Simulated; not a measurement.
**NbB2 (P6/mmm): relaxation of cell and ions**

A script is to give a relaxation of cell and ions; the system is NbB2 (P6/mmm).

The COD entry's cell or inner coordinates are ideal or old and differ from later refinements, so a difference from it is no clean test against experiment.

All numbers are computed with an electronic-structure code, driven from Python. Level of theory: DFT PBEsol, plane waves, PAW.

### 1 Starting point

Symmetry: P6/mmm, No. 191, hexagonal system. Conventional cell: a = 3.086 Å, b = 3.086 Å, c = 3.306 Å, α = 90.00°, β = 90.00°, γ = 120.00°. Nb (site symmetry 6/mmm) has 12 B at 2.43 Å as nearest neighbours. B (site symmetry -6m2) has 3 B at 1.78 Å and 6 Nb at 2.43 Å as nearest neighbours.

The script reads POSCAR:

```text
NbB2
1.0
   3.08600000    0.00000000    0.00000000
  -1.54300000    2.67255440    0.00000000
   0.00000000    0.00000000    3.30600000
Nb B
1 2
Direct
   0.00000000    0.00000000    0.00000000
   0.33333333    0.66666667    0.50000000
   0.66666667    0.33333333    0.50000000
```

### 2 The script

The input, vcrelax_nbb2.py:

```python
"""Relax cell and ions of NbB2."""

import dft as az
from ase.io import read
import numpy as np

def edges_and_angles(cell):
    cell = np.asarray(cell)
    a, b, c = np.linalg.norm(cell, axis=1)
    cosines = cell[1] @ cell[2] / (b * c), cell[0] @ cell[2] / (a * c), cell[0] @ cell[1] / (a * b)
    return (a, b, c, *np.degrees(np.arccos(cosines)))

atoms = read("POSCAR", format="vasp")
cell = az.Crystal.from_ase(atoms)

# every cell quantity that the symmetry leaves free
setup = (
    cell.calculation()
    .kpoints(11, 11, 9)
    .basis(470)
    .functional("PBEsol")
    .scf(tolerance=1e-08)
    .occupations("Marzari-Vanderbilt")
    .relax(cell=True, stress_tolerance=0.05)
)
steps = []


def follow(event):
    if event["event"] != "relax_step":
        return
    row = event["data"]
    steps.append(row)
    print(f"step {row['step']:3d}  E = {row['lagrangian_ev']:.5f} eV  largest force component = {row['allowed_force_max_ev_ang']:.4f} eV/A  P = {row['pressure_gpa']:.3f} GPa")


res = setup.session().plan(threads=1).execute(on_event=follow)
report = res.report

first, last = steps[0], steps[-1]
symbols = [site.symbol for site in res.lattice.sites]
print(f"energy gained {first['lagrangian_ev'] - last['lagrangian_ev']:.4f} eV in {len(steps) - 1} steps")
for label, vectors in (("before", first["cell_ang"]), ("after", res.lattice.cell_ang)):
    print(label, "a b c (A) {:.4f} {:.4f} {:.4f}  angles {:.2f} {:.2f} {:.2f}".format(*edges_and_angles(vectors)), f" V = {abs(np.linalg.det(vectors)):.3f} A^3")
print("final stress xx yy zz (GPa, compression positive):", np.round(np.diag(report["stress_gpa"]), 3) + 0.0)

change = np.array(last["positions_ang"]) @ np.linalg.inv(last["cell_ang"]) - np.array(first["positions_ang"]) @ np.linalg.inv(first["cell_ang"])
moved = np.linalg.norm(change @ np.array(last["cell_ang"]), axis=1)
print("displacement within the cell, strain taken out (A):", " ".join(f"{s}:{d:.3f}" for s, d in zip(symbols, moved)))

print("relaxed fractional positions")
for site in res.lattice.sites:
    print(f"  {site.symbol:2s}", " ".join(f"{v % 1:8.5f}" for v in np.round(site.position_frac, 5)))

n_atoms = len(report["lattice"]["sites"])
print("F =", round(report["free_energy_ev"], 4), "eV for", n_atoms, "atoms")
print("E(sigma -> 0) =", round(report["energy_sigma0_ev"], 4), "eV, TS =", round(report["entropy_ts_ev"], 5), "eV")
print("closed by", report["closed_by"], "after", report["n_iterations"], "iterations")
```

### 3 Running it

Command:

```
> python vcrelax_nbb2.py
```

Q: Predict the main results. Wanted: free energy; moves of the relaxation; energy gained; last largest force component; relaxed conventional cell; space group at the end.

**Answer**, as computed:

| quantity | value |
| --- | --- |
| free energy | -4803.1644 eV (-1601.0548 eV/atom) |
| moves of the relaxation | 2 |
| energy gained (ahead of the last change of basis) | 0.2 meV/atom |
| last largest force component | 0.0000 eV/Å |
| relaxed conventional cell | a = 3.093 Å, b = 3.093 Å, c = 3.295 Å, α = 90.00°, β = 90.00°, γ = 120.00° |
| space group at the end | P6/mmm |

In words: Measured lattice constant a of NbB2: 3.1125 Å (powder; “Evidence of unconventional superconductivity in the Ni-doped NbB2 system”, 2018, arxiv:1810.09976). This calculation gives 3.093 Å (-0.6 %). 3 values of this kind are on record (3.1024 to 3.1125 Å); this one was drawn at random among those near their median, those with a stated uncertainty first. Measured lattice constant c of NbB2: 3.2653 Å (powder; “Evidence of unconventional superconductivity in the Ni-doped NbB2 system”, 2018, arxiv:1810.09976). This calculation gives 3.295 Å (+0.9 %). 2 values of this kind are on record (3.2653 to 3.267 Å); this one was drawn at random, those with a stated uncertainty first. 1 more, off the median of the measured values, is set aside. That is the cell relaxed with PBEsol, without thermal expansion or zero-point motion. The volume grew by 0.1 % over 2 moves, and the space group stayed P6/mmm. Forces vanish by symmetry, so the ions can't move, and the end may be a saddle. The mesh is modest for a metal, so energies can be off by several to tens of meV an atom and pressures by half a GPa or more; differences at equal mesh fare better. Energies along a relaxation are free energies. Rows at an unchanged volume are solved on a plane-wave basis chosen afresh for that cell, so the energy jumps there and such rows are no steps of the walk. Of the deposited cell: the entry's cell lengths or inner coordinates differ somewhat from later room-temperature determinations.

**Sources of the measured values.**

From “Evidence of unconventional superconductivity in the Ni-doped NbB2 system”, 2018, arxiv:1810.09976, for a powder of NbB2: lattice constant a 3.1125 ± 0.0005 Å; lattice constant c 3.2653 ± 0.0004 Å.

Of two timed runs behind this (inputs of 3 atoms), the shorter needed 4.7 s of wall time and the longer 5.6 s, on one thread of Arm Neoverse V2. The hosts were shared, so the times are rough. The program was a development build.
